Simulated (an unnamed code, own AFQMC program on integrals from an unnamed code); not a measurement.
# CuNH₂ (singlet): quantum Monte Carlo beside coupled cluster, def2-SVP

How near does AFQMC come to the top of the ladder for CuNH₂ (singlet)?

Program: unnamed code, Gaussian basis, and an in-house AFQMC program on its integrals; all values are calculated. Level of theory: def2-SVP, frozen cores. These are calculated values, not measurements.

To be run: PBE (unrestricted); r2SCAN (unrestricted); PBE0 (unrestricted); B3LYP (unrestricted); wB97M-V (unrestricted); B2PLYP (unrestricted); CCSD(T) on RHF; CCSDT(Q) on RHF; CCSD(T) on RHF; CCSD(T) on RHF; Phaseless AFQMC, single-determinant trial on RHF; Free-projection AFQMC, CISD trial on RHF; UHF; CCSD(T) on UHF; CCSDT(Q) on UHF; Phaseless AFQMC, CISD trial on UHF; Phaseless AFQMC, single-determinant trial on UHF.

2 further runs of the same task are left out: 2 that didn't finish.

**1. The system**

The geometry is a PBE0/def2-TZVP stationary point (not a proven minimum).

4 atoms, charge 0, spin multiplicity 1.

Atoms are counted from 1 here; the program's logs count them from 0.

Bond lengths: Cu1–N2 1.788 Å, N2–H3 1.004 Å, N2–H4 1.004 Å. Angles: Cu1–N2–H3 123.6°, Cu1–N2–H4 123.6°, H3–N2–H4 112.8°.

**2. PBE (unrestricted)**

Input file in.yaml:

```yaml
crystal:
  periodic: [false, false, false]
  atoms:
    - {symbol: Cu, position_ang: [0.000000, 0.000000, 0.374126]}
    - {symbol: N, position_ang: [0.000000, 0.000000, -1.413878]}
    - {symbol: H, position_ang: [0.000000, 0.836554, -1.969578]}
    - {symbol: H, position_ang: [0.000000, -0.836554, -1.969578]}
basis:
  gaussian: {orbitals: def2-SVP}
magnetization: {spin_polarized: true, initial_magnetization: 0}
hamiltonian: {xc: {name: PBE}}
output: {orbitals: {seedname: orbitals}}
```

Started as:

```bash
> dft run in.yaml --threads 1 --pin off --events-out ev --progress --plain --max-ram 1843MiB
```

The log of the run:

```text
Functional definition: PBE
  name "PBE"
  cite "Perdew, Burke & Ernzerhof, Phys. Rev. Lett. 77, 3865 (1996) doi:10.1103/PhysRevLett.77.3865"
  parent pbe
  parameter kappa = 0.804
  parameter beta = 0.06672455060314922
  exchange = pbe_x(kappa = kappa, mu = beta*pi^2/3)
  correlation = pbe_c(beta = beta)
672 factors; their error is unknown
mean field evaluation 1: about -46133.8697 eV, gradient 5.5e1 eV
mean field evaluation 2: about -46038.6897 eV, gradient 1.5e2 eV
mean field evaluation 4: about -46145.0230 eV, gradient 1.8e1 eV
mean field evaluation 8: about -46145.9963 eV, gradient 1.6e-1 eV
mean field evaluation 16: about -46145.9621 eV, gradient 8.2e-6 eV
mean field evaluation 32: about -46139.8083 eV, gradient 1.5e-1 eV
mean field evaluation 64: about -46140.5555 eV, gradient 3.3e0 eV
mean field evaluation 96: about -46144.7574 eV, gradient 2.1e0 eV
mean field -46145.96209710 eV, -1695.8328282118 hartree, gradient 9.5e-7 eV, S^2 0.000000; 9 other end points of the search recorded, 0 dependent functions left out
reference -46145.96214180 eV, -1695.8328298547 hartree; 19, 19 occupied and 36, 36 virtual orbitals, 672 factors
Total energy: -46145.96214180 eV, -1695.8328298547 hartree
```

It took 10 s on 1 thread of Arm Neoverse V1, shared host.

From the report: ⟨S²⟩ of the determinant 0.000 (pure singlet: 0.00).

**3. r2SCAN (unrestricted)**

in.yaml: that of step 2 with these lines changed.

```diff
@@ -10,3 +10,2 @@
 magnetization: {spin_polarized: true, initial_magnetization: 0}
-hamiltonian: {xc: {name: PBE}}
-output: {orbitals: {seedname: orbitals}}
+hamiltonian: {xc: {name: r2SCAN}}
```

Same command.

The log of the run (excerpt; [...] marks lines left out):

```text
Functional definition: r2SCAN
  name "r2SCAN"
  cite "Furness, Kaplan, Ning, Perdew & Sun, J. Phys. Chem. Lett. 11, 8208 (2020) doi:10.1021/acs.jpclett.0c02405"
  cite "Furness, Kaplan, Ning, Perdew & Sun, J. Phys. Chem. Lett. 11, 9248 (2020) doi:10.1021/acs.jpclett.0c03077"
  parent r2scan
[...]
672 factors; their error is unknown
[...]
mean field -46153.27582154 eV, -1696.1016026275 hartree, gradient 5.4e-6 eV, S^2 0.000000; 8 other end points of the search recorded, 0 dependent functions left out
reference -46153.27583994 eV, -1696.1016033037 hartree; 19, 19 occupied and 36, 36 virtual orbitals, 672 factors
Total energy: -46153.27583994 eV, -1696.1016033037 hartree
```

It took 14 s on 1 thread of Arm Neoverse V1, shared host.

From the report: ⟨S²⟩ of the determinant 0.000 (pure singlet: 0.00).

**4. PBE0 (unrestricted)**

in.yaml: that of step 3 with these lines changed.

```diff
@@ -10,2 +10,3 @@
 magnetization: {spin_polarized: true, initial_magnetization: 0}
-hamiltonian: {xc: {name: r2SCAN}}
+hamiltonian: {xc: {name: PBE0}}
+output: {orbitals: {seedname: orbitals}}
```

Launched as before.

The log of the run:

```text
Functional definition: PBE0
  name "PBE0"
  cite "Adamo & Barone, J. Chem. Phys. 110, 6158 (1999) doi:10.1063/1.478522"
  cite "Perdew, Burke & Ernzerhof, Phys. Rev. Lett. 77, 3865 (1996) doi:10.1103/PhysRevLett.77.3865"
  parent pbe
  parameter a = 0.25
  parameter kappa = 0.804
  parameter beta = 0.06672455060314922
  exchange = (1 - a)*pbe_x(kappa = kappa, mu = beta*pi^2/3) + a*exact_x
  correlation = pbe_c(beta = beta)
596 factors; integrals over basis functions are off by at most 8.2e-4 eV
mean field evaluation 1: about -46136.9269 eV, gradient 4.9e1 eV
mean field evaluation 2: about -46094.2706 eV, gradient 1.1e2 eV
mean field evaluation 4: about -46145.9917 eV, gradient 4.2e0 eV
mean field evaluation 8: about -46146.1570 eV, gradient 4.1e-1 eV
mean field evaluation 16: about -46146.1581 eV, gradient 7.2e-5 eV
mean field -46146.15810615 eV, -1695.8400314117 hartree, gradient 1.5e-5 eV, S^2 0.000000; 2 other end points of the search recorded, 0 dependent functions left out
reference -46146.15813773 eV, -1695.8400325723 hartree; 19, 19 occupied and 36, 36 virtual orbitals, 596 factors
Total energy: -46146.15813773 eV, -1695.8400325723 hartree
```

Run time: 3.2 s. Hardware: 1 thread of Arm Neoverse V1, shared host.

From the report: ⟨S²⟩ of the determinant 0.000 (pure singlet: 0.00).

**5. B3LYP (unrestricted)**

in.yaml: that of step 4 with these lines changed.

```diff
@@ -10,3 +10,2 @@
 magnetization: {spin_polarized: true, initial_magnetization: 0}
-hamiltonian: {xc: {name: PBE0}}
-output: {orbitals: {seedname: orbitals}}
+hamiltonian: {xc: {name: B3LYP}}
```

The command is unchanged.

The log of the run (excerpt; [...] marks lines left out):

```text
Functional definition: B3LYP
  name "B3LYP"
  cite "Stephens, Devlin, Chabalowski & Frisch, J. Phys. Chem. 98, 11623 (1994) doi:10.1021/j100096a001"
  cite "Becke, Phys. Rev. A 38, 3098 (1988) doi:10.1103/PhysRevA.38.3098"
  cite "Lee, Yang & Parr, Phys. Rev. B 37, 785 (1988) doi:10.1103/PhysRevB.37.785"
  cite "Vosko, Wilk & Nusair, Can. J. Phys. 58, 1200 (1980) doi:10.1139/p80-159"
[...]
596 factors; integrals over basis functions are off by at most 8.2e-4 eV
[...]
mean field -46155.91922047 eV, -1696.1987457465 hartree, gradient 2.0e-6 eV, S^2 0.000000; 2 other end points of the search recorded, 0 dependent functions left out
reference -46155.91942903 eV, -1696.1987534109 hartree; 19, 19 occupied and 36, 36 virtual orbitals, 596 factors
Total energy: -46155.91942903 eV, -1696.1987534109 hartree
```

It took 3.2 s on 1 thread of Arm Neoverse V1, shared host.

From the report: ⟨S²⟩ of the determinant 0.000 (pure singlet: 0.00).

**6. wB97M-V (unrestricted)**

in.yaml: that of step 5 with these lines changed.

```diff
@@ -10,2 +10,3 @@
 magnetization: {spin_polarized: true, initial_magnetization: 0}
-hamiltonian: {xc: {name: B3LYP}}
+hamiltonian: {xc: {name: wB97M-V}}
+output: {orbitals: {seedname: orbitals}}
```

The command is unchanged.

The log of the run (excerpt; [...] marks lines left out):

```text
Functional definition: wB97M-V
  name "wB97M-V"
  cite "Mardirossian & Head-Gordon, J. Chem. Phys. 144, 214110 (2016) doi:10.1063/1.4952647"
  cite "Becke, J. Chem. Phys. 107, 8554 (1997) doi:10.1063/1.475007"
  cite "Vydrov & Van Voorhis, J. Chem. Phys. 133, 244103 (2010) doi:10.1063/1.3521275"
  # Of w^i u^j: cxij and so on, Table III.
[...]
  gx(w, u) = 1 - cx + cx01*u + cx10*w
  gss(w, u) = css00 + css04*u^4 + css10*w + css20*w^2 + css43*w^4*u^3
  gos(w, u) = cos00 + cos10*w + (cos20 + cos21*u)*w^2 + (cos60 + cos61*u)*w^6
[...]
      + integral(e_c_pw_mod_opposite_spin*gos(b97_w_opposite, b97_u_opposite)) + vv10(b, c)
596 factors; integrals over basis functions are off by at most 8.2e-4 eV
123 factors; integrals over basis functions are off by at most 1.1e-4 eV
[...]
mean field -46151.44532497 eV, -1696.0343331194 hartree, gradient 5.0e-5 eV, S^2 0.000000; 2 other end points of the search recorded, 0 dependent functions left out
reference -46151.44537517 eV, -1696.0343349642 hartree; 19, 19 occupied and 36, 36 virtual orbitals, 596 factors
Total energy: -46151.44537517 eV, -1696.0343349642 hartree
```

Run time: 13 s. Hardware: 1 thread of Arm Neoverse V1, shared host; peak memory 0.25 GiB.

From the report: ⟨S²⟩ of the determinant 0.000 (pure singlet: 0.00).

**7. B2PLYP (unrestricted)**

in.yaml: that of step 6 with these lines changed.

```diff
@@ -10,3 +10,3 @@
 magnetization: {spin_polarized: true, initial_magnetization: 0}
-hamiltonian: {xc: {name: wB97M-V}}
-output: {orbitals: {seedname: orbitals}}
+hamiltonian: {xc: {name: B2PLYP}}
+correlation: {electrons: outside_noble_gas}
```

Same command.

The log of the run (excerpt; [...] marks lines left out):

```text
Functional definition: B2PLYP
  name "B2PLYP"
  cite "Grimme, J. Chem. Phys. 124, 034108 (2006) doi:10.1063/1.2148954"
  cite "Becke, Phys. Rev. A 38, 3098 (1988) doi:10.1103/PhysRevA.38.3098"
  cite "Lee, Yang & Parr, Phys. Rev. B 37, 785 (1988) doi:10.1103/PhysRevB.37.785"
[...]
596 factors; integrals over basis functions are off by at most 8.2e-4 eV
[...]
mean field -46139.41657947 eV, -1695.5922848758 hartree, gradient 6.5e-6 eV, S^2 0.000000; 6 other end points of the search recorded, 0 dependent functions left out
10 core orbitals not correlated: weight in the atoms' cores, before any rotation towards them, 1.000 or more for the frozen orbitals, at most 0.000 for the correlated occupied ones
reference -46139.41670795 eV, -1695.5922895973 hartree; 9, 9 occupied and 36, 36 virtual orbitals, 596 factors
second order -16.41158383 eV of doubles, -0.00000000 eV of singles
Total energy: -46143.84783559 eV, -1695.7551305343 hartree
```

It took 8 s on 1 thread of Arm Neoverse V1, shared host.

From the report: ⟨S²⟩ of the determinant 0.000 (pure singlet: 0.00).

**8. CCSD(T) on RHF**

in.yaml: that of step 7 with these lines changed.

```diff
@@ -9,4 +9,3 @@
   gaussian: {orbitals: def2-SVP}
-magnetization: {spin_polarized: true, initial_magnetization: 0}
-hamiltonian: {xc: {name: B2PLYP}}
-correlation: {electrons: outside_noble_gas}
+magnetization: {spin_polarized: false}
+correlation: {method: ccsd_t, electrons: outside_noble_gas, hamiltonian_folder: ham}
```

The command is unchanged.

The log of the run (excerpt; [...] marks lines left out):

```text
Functional definition: HF
  name "HF"
  cite "Fock, Z. Phys. 61, 126 (1930) doi:10.1007/BF01340294"
  parent pbe
[...]
596 factors; integrals over basis functions are off by at most 8.2e-4 eV
[...]
mean field -46102.24340031 eV, -1694.2261957384 hartree, gradient 2.5e-6 eV, S^2 0.000000; 0 other end points of the search recorded, 0 dependent functions left out
10 core orbitals not correlated: weight in the atoms' cores, before any rotation towards them, 1.000 or more for the frozen orbitals, at most 0.000 for the correlated occupied ones
reference -46102.24340031 eV, -1694.2261957384 hartree; 9, 9 occupied and 36, 36 virtual orbitals, 596 factors
second order -13.33694919 eV of doubles, -0.00000000 eV of singles
cycle   1  -11.97788932 eV  change     1.4e0 eV  update   1.5e-1
[...]
cycle  16  -12.64514866 eV  change   -1.6e-5 eV  update   1.2e-5
perturbative correction -0.46250824 eV, -0.0169968643 hartree
Total energy: -46115.35105721 eV, -1694.7078932449 hartree
```

Run time: 1.1 s. Hardware: 1 thread of Arm Neoverse V1, shared host.

From the report: correlation -13.1077 eV; T1 0.041; largest double amplitude 0.05.

This run also writes the integrals to the folder ham.

**9. CCSDT(Q) on RHF**

in.yaml: that of step 8 with these lines changed.

```diff
@@ -10,2 +10,2 @@
 magnetization: {spin_polarized: false}
-correlation: {method: ccsd_t, electrons: outside_noble_gas, hamiltonian_folder: ham}
+correlation: {method: ccsdt_q, electrons: outside_noble_gas}
```

The command is unchanged.

The log of the run (excerpt; [...] marks lines left out):

```text
Functional definition: HF
  name "HF"
  cite "Fock, Z. Phys. 61, 126 (1930) doi:10.1007/BF01340294"
  parent pbe
[...]
1046 factors; integrals over basis functions are off by at most 1.7e-7 eV
[...]
mean field -46102.24368163 eV, -1694.2262060767 hartree, gradient 3.3e-6 eV, S^2 0.000000; 0 other end points of the search recorded, 0 dependent functions left out
10 core orbitals not correlated: weight in the atoms' cores, before any rotation towards them, 1.000 or more for the frozen orbitals, at most 0.000 for the correlated occupied ones
reference -46102.24368163 eV, -1694.2262060767 hartree; 9, 9 occupied and 36, 36 virtual orbitals, 1046 factors
second order -13.33697713 eV of doubles, -0.00000000 eV of singles
cycle   1  -11.97788060 eV  change     1.4e0 eV  update   1.6e-1
[...]
cycle  23  -13.12810536 eV  change    1.8e-6 eV  update   1.7e-6
perturbative correction 0.03927324 eV, 0.0014432651 hartree
Total energy: -46115.33251375 eV, -1694.7072117851 hartree
```

Run time: 40 s. Hardware: 1 thread of Arm Neoverse V1, shared host; peak memory 0.52 GiB.

From the report: correlation -13.0888 eV; T1 0.035; largest double amplitude 0.05.

**10. CCSD(T) on RHF**

in.yaml: that of step 9 with these lines changed.

```diff
@@ -8,4 +8,4 @@
 basis:
-  gaussian: {orbitals: def2-SVP}
+  gaussian: {orbitals: def2-TZVPP}
 magnetization: {spin_polarized: false}
-correlation: {method: ccsdt_q, electrons: outside_noble_gas}
+correlation: {method: ccsd_t, electrons: outside_noble_gas}
```

Same command.

The log of the run (excerpt; [...] marks lines left out):

```text
Functional definition: HF
  name "HF"
  cite "Fock, Z. Phys. 61, 126 (1930) doi:10.1007/BF01340294"
  parent pbe
[...]
804 factors; integrals over basis functions are off by at most 1.4e-3 eV
[...]
mean field -46110.63050724 eV, -1694.5344162331 hartree, gradient 2.0e-6 eV, S^2 0.000000; 0 other end points of the search recorded, 0 dependent functions left out
10 core orbitals not correlated: weight in the atoms' cores, before any rotation towards them, 1.000 or more for the frozen orbitals, at most 0.000 for the correlated occupied ones
reference -46110.63050724 eV, -1694.5344162331 hartree; 9, 9 occupied and 104, 104 virtual orbitals, 804 factors
second order -20.18581834 eV of doubles, -0.00000000 eV of singles
cycle   1  -17.33794604 eV  change     2.8e0 eV  update   1.9e-1
[...]
cycle  17  -18.42440064 eV  change    5.5e-6 eV  update   9.2e-6
perturbative correction -0.78031427 eV, -0.0286760204 hartree
Total energy: -46129.83522214 eV, -1695.2401764883 hartree
```

It took 7.5 s on 1 thread of Arm Neoverse V1, shared host; peak memory 0.42 GiB.

From the report: correlation -19.2047 eV; T1 0.034; largest double amplitude 0.03.

**11. CCSD(T) on RHF**

in.yaml: that of step 10 with these lines changed.

```diff
@@ -8,3 +8,3 @@
 basis:
-  gaussian: {orbitals: def2-TZVPP}
+  gaussian: {orbitals: "def2-QZVPP.json"}
 magnetization: {spin_polarized: false}
```

Same command.

The log of the run (excerpt; [...] marks lines left out):

```text
Functional definition: HF
  name "HF"
  cite "Fock, Z. Phys. 61, 126 (1930) doi:10.1007/BF01340294"
  parent pbe
[...]
1395 factors; integrals over basis functions are off by at most 1.1e-3 eV
[...]
mean field -46111.87007556 eV, -1694.5799695285 hartree, gradient 2.2e-6 eV, S^2 0.000000; 0 other end points of the search recorded, 0 dependent functions left out
10 core orbitals not correlated: weight in the atoms' cores, before any rotation towards them, 1.000 or more for the frozen orbitals, at most 0.000 for the correlated occupied ones
reference -46111.87007556 eV, -1694.5799695285 hartree; 9, 9 occupied and 198, 198 virtual orbitals, 1395 factors
second order -21.46013297 eV of doubles, -0.00000000 eV of singles
cycle   1  -18.33440387 eV  change     3.1e0 eV  update   2.0e-1
[...]
cycle  16  -19.49608314 eV  change    3.4e-6 eV  update   1.5e-5
perturbative correction -0.93506148 eV, -0.0343628755 hartree
Total energy: -46132.30122017 eV, -1695.3308002445 hartree
```

Run time: 4.1 min. Hardware: 1 thread of Arm Neoverse V1, shared host; peak memory 1.2 GiB.

From the report: correlation -20.4311 eV; T1 0.035; largest double amplitude 0.03.

**12. Phaseless AFQMC, single-determinant trial on RHF**

It reads the integrals that the CCSD(T) run on this determinant wrote.

Started as:

```bash
> afqmc ham --method phaseless --trial hf --walkers 120 --populations 1 --least-time 40 --time-step 0.005 --steps-per-block 20 --equilibration-blocks 160 --max-blocks 600 --target-error 0.0015300000000000001 --factor-cut 1e-05 --seed 8073 --taylor-order 6
```

The log of the run:

```text
orbitals 45  electrons 9 9  factors 388 of 596
reference energy -1694.22619574 Eh
CCSD correlation -0.46470001 Eh in 18 cycles, weight of the determinant in the CISD state 0.8426
energy of the start -1694.226195 Eh
 block  time / (1/Eh)  mean weight  energy / Eh
     1     0.100  1.0025  -1694.428583
     2     0.200  1.0056  -1694.480642
     3     0.300  1.0038  -1694.565329
     4     0.400  1.0027  -1694.598701
     5     0.500  1.0045  -1694.639964
     6     0.600  1.0033  -1694.624552
     7     0.700  1.0007  -1694.670082
     8     0.800  1.0014  -1694.690456
     9     0.900  1.0031  -1694.657774
    10     1.000  0.9971  -1694.691040
    20     2.000  0.9993  -1694.777301
    39     3.900  0.9989  -1694.712002
    58     5.800  1.0003  -1694.671323
    77     7.700  0.9989  -1694.704843
    96     9.600  0.9994  -1694.841350
   115    11.500  1.0009  -1694.721877
   134    13.400  0.9991  -1694.811006
   153    15.300  1.0007  -1694.716066
   172    17.200  0.9976  -1694.693275
   191    19.100  1.0011  -1694.663012
   210    21.000  0.9981  -1694.664401
   229    22.900  0.9997  -1694.659099
   248    24.800  0.9967  -1694.642851
   267    26.700  0.9972  -1694.736224
   286    28.600  0.9966  -1694.726633
   305    30.500  0.9972  -1694.699195
   324    32.400  0.9982  -1694.701119
   343    34.300  0.9979  -1694.734792
   362    36.200  0.9974  -1694.718742
   381    38.100  1.0016  -1694.704360
   400    40.000  0.9972  -1694.704638
   419    41.900  0.9976  -1694.672087
   438    43.800  1.0007  -1694.690753
   457    45.700  1.0002  -1694.744757
   476    47.600  0.9976  -1694.710885
   495    49.500  1.0033  -1694.711321
   514    51.400  1.0027  -1694.768207
   533    53.300  1.0011  -1694.734666
   552    55.200  0.9994  -1694.647336
   571    57.100  1.0023  -1694.735943
   590    59.000  0.9997  -1694.821086
   609    60.900  0.9981  -1694.716062
   628    62.800  1.0003  -1694.693384
   647    64.700  1.0013  -1694.641547
   666    66.600  0.9995  -1694.655048
   685    68.500  1.0060  -1694.742751
   704    70.400  1.0023  -1694.731185
   723    72.300  0.9976  -1694.757725
   742    74.200  1.0042  -1694.866219
blocks merged  error / Eh  count
     1  0.001683  600
     2  0.002144  300
     4  0.002682  150
     8  0.003228  75
    16  0.003603  37
    32  0.003613  18
    64  0.004418  9
energy -1694.717702 +/- 0.003613 Eh
```

Hardware: 1 thread of Arm Neoverse V1, shared host.

Energy -46115.6180 ± 0.0983 eV. Caveats: constraint bias not in the error; error above the target.

**13. Free-projection AFQMC, CISD trial on RHF**

It reads the integrals that the CCSD(T) run on this determinant wrote.

Started as:

```bash
> afqmc ham --method free --trial cisd --walkers 60 --time-step 0.03 --max-blocks 80 --target-error 0.00051 --factor-cut 1e-05 --seed 5881 --times 0,0.21,0.42,0.81,1.2,1.8,2.4,3 --taylor-order 8
```

The log of the run:

```text
orbitals 45  electrons 9 9  factors 388 of 596
reference energy -1694.22619574 Eh
CCSD correlation -0.46470001 Eh in 18 cycles, weight of the determinant in the CISD state 0.8426
repeat  energy at the last time / Eh  error
    10  -1694.700527  0.008194
    20  -1694.696898  0.006949
    30  -1694.697391  0.005855
    40  -1694.697834  0.005125
    50  -1694.698837  0.004506
    60  -1694.698946  0.003953
    70  -1694.702045  0.003873
    80  -1694.700949  0.003568
time / (1/Eh)  energy / Eh  error  mean overlap
  0.00  -1694.692039  0.001202  1.1885
  0.21  -1694.701008  0.000921  1.1853
  0.42  -1694.703397  0.000892  1.1863
  0.81  -1694.706029  0.001135  1.1822
  1.20  -1694.704923  0.001355  1.1743
  1.80  -1694.707230  0.001877  1.1506
  2.40  -1694.706916  0.002471  1.1417
  3.00  -1694.700949  0.003568  1.1221
energy -1694.700949 +/- 0.003568 Eh
```

Hardware: 1 thread of Arm Neoverse V1, shared host.

Energy -46115.1621 ± 0.0971 eV. The run doesn't count as converged. Caveats: remainder of the start not in the error; error above the target.

**14. UHF**

in.yaml: that of step 11 with these lines changed.

```diff
@@ -8,4 +8,5 @@
 basis:
-  gaussian: {orbitals: "def2-QZVPP.json"}
-magnetization: {spin_polarized: false}
-correlation: {method: ccsd_t, electrons: outside_noble_gas}
+  gaussian: {orbitals: def2-SVP}
+magnetization: {spin_polarized: true, initial_magnetization: 0}
+hamiltonian: {xc: hf}
+output: {orbitals: {seedname: orbitals}}
```

Started as:

```bash
> dft run in.yaml --threads 1 --pin off --events-out ev --progress --plain --max-ram 1843MiB
```

The log of the run (excerpt; [...] marks lines left out):

```text
Functional definition: HF
  name "HF"
  cite "Fock, Z. Phys. 61, 126 (1930) doi:10.1007/BF01340294"
  parent pbe
[...]
596 factors; integrals over basis functions are off by at most 8.2e-4 eV
[...]
mean field -46102.36573617 eV, -1694.2306914985 hartree, gradient 7.1e-6 eV, S^2 0.928834; 6 other end points of the search recorded, 0 dependent functions left out
reference -46102.36573617 eV, -1694.2306914985 hartree; 19, 19 occupied and 36, 36 virtual orbitals, 596 factors
Total energy: -46102.36573617 eV, -1694.2306914985 hartree
```

Wall time 4.4 s (1 thread of Arm Neoverse V1, shared host); peak memory 0.3 GiB.

From the report: ⟨S²⟩ of the determinant 0.929 (pure singlet: 0.00). The determinant is far from a pure spin state, so its energy mixes those of several spin states (harmless only where they are near-degenerate, as at dissociation).

[end of part 1 of 2]
